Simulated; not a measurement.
# Ta2Si: one atom moved over a plane, part 2 of 2

This session takes Ta2Si and sets out to map the energy of atom 5 (Si) over a plane.

DFT PBEsol, scalar-relativistic, plane waves, PAW.

### Step 12. At p = -0.100, q = 0.000

input.yaml

```yaml
crystal:
  lattice:
    - [-3.0683767195, 3.0683767195, 2.5198993614]
    - [3.0683767195, -3.0683767195, 2.5198993614]
    - [3.0683767195, 3.0683767195, -2.5198993614]
  atoms:
    - { symbol: Ta, position: [0.6630661939, 0.8369338061, 0.5] }
    - { symbol: Ta, position: [0.8369338061, 0.3369338061, 0.1738676123] }
    - { symbol: Ta, position: [0.3369338061, 0.1630661939, 0.5] }
    - { symbol: Ta, position: [0.1630661939, 0.6630661939, 0.8261323878] }
    - { symbol: Si, position: [0.2337047388, 0.25, -0.0162952612] }
    - { symbol: Si, position: [0.75, 0.75, 0.0] }
basis:
  ecutwfc: 420
kpoints:
  mp_grid: { grid: [12, 12, 12] }
hamiltonian:
  xc: pbesol
scf:
  occupations: { method: gaussian, width: 0.15 }
output:
  forces: true
  stress: true
  eigenvalues: true
  write_density: true
  write_potential: true
  elf: true
  volumetric_format: npy
```

Started as:

```console
> dft run input.yaml --threads 2 --pin off --max-ram 5120MiB --backend cpu --events-out ev --progress --plain --runs-dir out
```

Output (excerpt; [...] marks lines left out):

```text
[...]
SCF converged after 6 iterations
Free energy (F): -40472.556245 eV
[...]
E sigma→0 (E₀):  -40472.537885 eV
Entropy (-TS):   -0.036720 eV (-6.120 meV/atom)
Fermi energy:    17.691539 eV
[...]
--- Forces (eV/Å), atoms counted from 1 ---
  atom   1  Ta    -0.28988816    -0.47114060    -0.35226811
  atom   2  Ta     0.25321048    -0.35579478    -0.28151100
  atom   3  Ta    -0.25321048    -0.35579478     0.28151100
  atom   4  Ta     0.28988816    -0.47114060     0.35226811
  atom   5  Si     0.00000000     1.62736103     0.00000000
  atom   6  Si     0.00000000     0.02650800     0.00000000
[...]
--- Stress (GPa, compression-positive) ---
        0.185042       0.000000       0.261627
        0.000000       0.337954       0.000000
        0.261627       0.000000       0.408184
  P = ⅓ Tr σ = 0.3104 GPa (3.104 kbar)
--- Band table (eV; the first three rows and the last of 476) ---
[...]
```

Wall time 27 s (2 threads of AMD EPYC 9R45 (Zen 5), shared host); peak memory 1.3 GiB.

Axes a, b and c in the maps are those of this run's conventional cell (a, b, c = 7.941, 6.137, 5.040 Å).

Density in a lattice plane of the grid's cell (edges 7.94 and 5.04 Å, at 0.000 of the third edge), which holds Si.

Ten even steps from '0' (0.06 e/Å³) to '9' (0.57 e/Å³):
```
666764446865443333344556
325764579854333334444566
026644676433333467544662
366544443333345897546752
665554333334456864446766
666664333455555433346666
666764446865443323345556
324764579854333334444566
026654676433333467645662
366544443333345897546742
665554333334456864446766
666664333455555433346666
```
Columns run along the first of these edges and rows up along the second, over one cell in 24 and 12 even steps from the bottom left corner. Atoms in the plane (fractional): Si at (0.00, 0.75), Si at (0.00, 0.25).

ELF in the same plane.

Ten even steps from '0' (0.16) to '9' (0.73):
```
755897200002433222245677
003883001014665200013674
415851000036763000015851
047631000256641010038830
777654222233420000279855
888887520002320002578888
745897200002433222245677
003884001014665200013674
415851000036763000015851
047631000256641010048830
777654222233420000279854
888887520002320002578888
```
Columns run along the first of these edges and rows up along the second, over one cell in 24 and 12 even steps from the bottom left corner. Atoms in the plane (fractional): Si at (0.00, 0.75), Si at (0.00, 0.25).

Both are smooth fields of the valence electrons: close to the nuclei they are not physical.

Outside the cores ELF peaks at 0.76 beside Si, off the lines to its neighbours, 1.0 Å from Si; 0.63 in the shell around Si, 1.1 Å from Si; 0.60 between the atoms, 1.8 Å from Ta.

### Step 13. p = 0.000, q = -0.100

input.yaml: that of step 12 with these lines changed.

```diff
@@ -10,3 +10,3 @@
     - { symbol: Ta, position: [0.1630661939, 0.6630661939, 0.8261323878] }
-    - { symbol: Si, position: [0.2337047388, 0.25, -0.0162952612] }
+    - { symbol: Si, position: [0.2301579377, 0.2301579377, 0.0] }
     - { symbol: Si, position: [0.75, 0.75, 0.0] }
@@ -24,5 +24 @@
   eigenvalues: true
-  write_density: true
-  write_potential: true
-  elf: true
-  volumetric_format: npy
```

Started as:

```console
> dft run input.yaml --threads 2 --pin off --max-ram 5120MiB --backend cpu --events-out ev --progress --plain --runs-dir out
```

Output (excerpt; [...] marks lines left out):

```text
Warning: RAYON_NUM_THREADS=2 ignored (pool sized by the plan → 2); use --threads N
[...]
Pseudopotentials: kind: paw
Pseudopotential: Ta, paw, valence charge 13, recommended cutoff 420 eV (normal), Ta.paw
Pseudopotential: Si, paw, valence charge 4, recommended cutoff 420 eV (normal), Si.paw
Functional definition: PBEsol
[...]
Crystal: 6 atoms, lattice volume = 94.899 Å³
Basis set: ecut = 420 eV, 1881 PW (Γ), exchange–correlation on 72×72×72 points (8 copies of the dense FFT grid, shifted against one another)
Bands: 36, of which v1, the nominal top of the filled ones, is band 30 counted from 1 (29 counted from 0)
Symmetry: 4 space group operations
Space group: I4 (ITA 79), of the structure as read, at distance tolerance 4.6e-5 Å
k-points: 242 of 1728 (time reversal used)
[...]
SCF iter   1: F=—  HF=-40472.568052 eV  |F-HF|=—  |Δ(HF+E_count)|=         —  Δρ=3.39e-3  dr2=7.49e-3  ethr=1.77e-3  ⟨swp⟩=5.3  Hψ=36302  notcnv=0
[...]
SCF iter   6: F=-40472.566763 eV  HF=-40472.566763 eV  |F-HF|=1.08e-9  |Δ(HF+E_count)|=   2.32e-8  Δρ=1.88e-6  dr2=2.93e-9  ethr=1.67e-10  ⟨swp⟩=7.7  Hψ=33540  notcnv=0
[...]
SCF converged after 6 iterations
Free energy (F): -40472.566763 eV
[...]
E sigma→0 (E₀):  -40472.548320 eV
Entropy (-TS):   -0.036886 eV (-6.148 meV/atom)
Fermi energy:    17.692707 eV
[...]
--- Forces (eV/Å), atoms counted from 1 ---
  atom   1  Ta    -0.23845636    -0.26374971    -0.23101028
  atom   2  Ta     0.26374971    -0.23845636    -0.23101028
  atom   3  Ta     0.23845636     0.26374971    -0.23101028
  atom   4  Ta    -0.26374971     0.23845636    -0.23101028
  atom   5  Si     0.00000000    -0.00000000     1.42203874
  atom   6  Si    -0.00000000     0.00000000    -0.49799719
[...]
--- Stress (GPa, compression-positive) ---
        0.140553       0.000000       0.000000
       -0.000000       0.140553       0.000000
        0.000000       0.000000       0.628505
  P = ⅓ Tr σ = 0.3032 GPa (3.032 kbar)
--- Band table (eV; the first three rows and the last of 242) ---
[...]
```

Wall time 9.7 s (2 threads of AMD EPYC 9R45 (Zen 5), shared host); peak memory 0.85 GiB.

### Step 14. A run with other settings

input.yaml: that of step 13 with these lines changed.

```diff
@@ -15,3 +15,3 @@
 kpoints:
-  mp_grid: { grid: [12, 12, 12] }
+  mp_grid: { grid: [12, 12, 12], kspacing: 0.3 }
 hamiltonian:
@@ -20,5 +20,6 @@
   occupations: { method: gaussian, width: 0.15 }
+  max_iter: 75
 output:
   forces: true
+  eigenvalues: true
   stress: true
-  eigenvalues: true
```

Started as:

```console
> dft run input.yaml --threads 2 --pin off --max-ram 5120MiB --backend cpu --events-out ev --progress --plain --runs-dir out
```

Output:

```text
Error: invalid value for `kpoints.mp_grid.kspacing`: mutually exclusive with `grid` — set one or the other
```

It took 0.08 s on 2 threads of AMD EPYC 9R45 (Zen 5), shared host; peak memory 0.1 GiB.

### Step 15. Why it ended so

The run ended at the input check. It says: «invalid value for `kpoints.mp_grid.kspacing`: mutually exclusive with `grid` — set one or the other»

In the input, kpoints.mp_grid.kspacing is 0.3. No mesh follows from the k-point block as it stands.

The cure: delete kpoints.mp_grid.kspacing.

### Step 16. At p = -0.100, q = -0.100

input.yaml: that of step 13 with these lines changed.

```diff
@@ -10,3 +10,3 @@
     - { symbol: Ta, position: [0.1630661939, 0.6630661939, 0.8261323878] }
-    - { symbol: Si, position: [0.2301579377, 0.2301579377, 0.0] }
+    - { symbol: Si, position: [0.2138626766, 0.2301579377, -0.0162952612] }
     - { symbol: Si, position: [0.75, 0.75, 0.0] }
```

Started as:

```console
> dft run input.yaml --threads 2 --pin off --max-ram 5120MiB --backend cpu --events-out ev --progress --plain --runs-dir out
```

Output (excerpt; [...] marks lines left out):

```text
Warning: RAYON_NUM_THREADS=2 ignored (pool sized by the plan → 2); use --threads N
[...]
Pseudopotentials: kind: paw
Pseudopotential: Ta, paw, valence charge 13, recommended cutoff 420 eV (normal), Ta.paw
Pseudopotential: Si, paw, valence charge 4, recommended cutoff 420 eV (normal), Si.paw
Functional definition: PBEsol
[...]
Crystal: 6 atoms, lattice volume = 94.899 Å³
Basis set: ecut = 420 eV, 1881 PW (Γ), exchange–correlation on 72×72×72 points (8 copies of the dense FFT grid, shifted against one another)
Bands: 36, of which v1, the nominal top of the filled ones, is band 30 counted from 1 (29 counted from 0)
Symmetry: 1 space group operations
Space group: P1 (ITA 1), of the structure as read, at distance tolerance 4.6e-5 Å
k-points: 868 of 1728 (time reversal used)
[...]
SCF iter   1: F=—  HF=-40472.486134 eV  |F-HF|=—  |Δ(HF+E_count)|=         —  Δρ=3.44e-3  dr2=7.94e-3  ethr=1.77e-3  ⟨swp⟩=5.3  Hψ=130326  notcnv=0
[...]
SCF iter   6: F=-40472.484707 eV  HF=-40472.484707 eV  |F-HF|=2.54e-8  |Δ(HF+E_count)|=   1.26e-7  Δρ=5.46e-6  dr2=3.94e-8  ethr=1.67e-10  ⟨swp⟩=8.8  Hψ=131585  notcnv=0
[...]
SCF converged after 6 iterations
Free energy (F): -40472.484707 eV
[...]
E sigma→0 (E₀):  -40472.466336 eV
Entropy (-TS):   -0.036741 eV (-6.124 meV/atom)
Fermi energy:    17.689920 eV
[...]
--- Forces (eV/Å), atoms counted from 1 ---
  atom   1  Ta    -0.54712234    -0.80806535    -0.60752580
  atom   2  Ta     0.52726396    -0.55159944    -0.49793806
  atom   3  Ta    -0.00654152    -0.15406894     0.06357971
  atom   4  Ta     0.02884787    -0.16265970     0.09460098
  atom   5  Si     0.00297383     1.64401617     1.43832889
  atom   6  Si    -0.00541704     0.03236997    -0.49104660
[...]
--- Stress (GPa, compression-positive) ---
        0.403934       0.068365       0.258742
        0.068364       0.557740       0.395780
        0.258742       0.395780       0.893861
  P = ⅓ Tr σ = 0.6185 GPa (6.185 kbar)
--- Band table (eV; the first three rows and the last of 868) ---
[...]
```

Run time: 34 s. Hardware: 2 threads of AMD EPYC 9R45 (Zen 5), shared host; peak memory 2.1 GiB.

### Step 17. Results of the scan

Energy above the undisturbed cell in eV/cell; points alike by symmetry are filled in, and a dash was not computed:

| p \ q | -0.200 | -0.100 | 0.000 | 0.100 | 0.200 |
| --- | --- | --- | --- | --- | --- |
| -0.200 | 0.627 | 0.401 | 0.327 | 0.401 | 0.627 |
| -0.100 | 0.372 | 0.153 | 0.081 | 0.153 | 0.372 |
| 0.000 | 0.288 | 0.071 | 0.000 | 0.071 | 0.288 |
| 0.100 | 0.372 | 0.153 | 0.081 | 0.153 | 0.372 |
| 0.200 | 0.627 | 0.401 | 0.327 | 0.401 | 0.627 |

Pressure in GPa:

| p \ q | -0.200 | -0.100 | 0.000 | 0.100 | 0.200 |
| --- | --- | --- | --- | --- | --- |
| -0.200 | 2.5 | 1.6 | 1.3 | 1.6 | 2.5 |
| -0.100 | 1.6 | 0.6 | 0.3 | 0.6 | 1.6 |
| 0.000 | 1.2 | 0.3 | 0.0 | 0.3 | 1.2 |
| 0.100 | 1.6 | 0.6 | 0.3 | 0.6 | 1.6 |
| 0.200 | 2.5 | 1.6 | 1.3 | 1.6 | 2.5 |

### Step 18. Results

What follows sums up all 2 parts.

| quantity | value |
| --- | --- |
| highest point | 0.627 eV/cell at (p, q) = (-0.200, -0.200) |
| lowest point away from the origin | 0.071 eV/cell at (0.000, -0.100) |
| step 8, run with occupations.method tetrahedron, preconditioner local_kerker, width left out (against step 7) | -0.1 meV/atom |
| step 10, run with occupations.method methfessel_paxton, occupations.width 1.0 (against step 9) | converged, 6 SCF cycles |
| step 14, run with kspacing 0.3 (against step 13) | refused |

In words: No computed point lies below the origin. Read as harmonic, the points at ±0.100 Å give force constants of 16.25 eV/Å² along p and 14.14 eV/Å² along q: the atom moves more easily along q. The runs treat Ta without spin-orbit coupling.
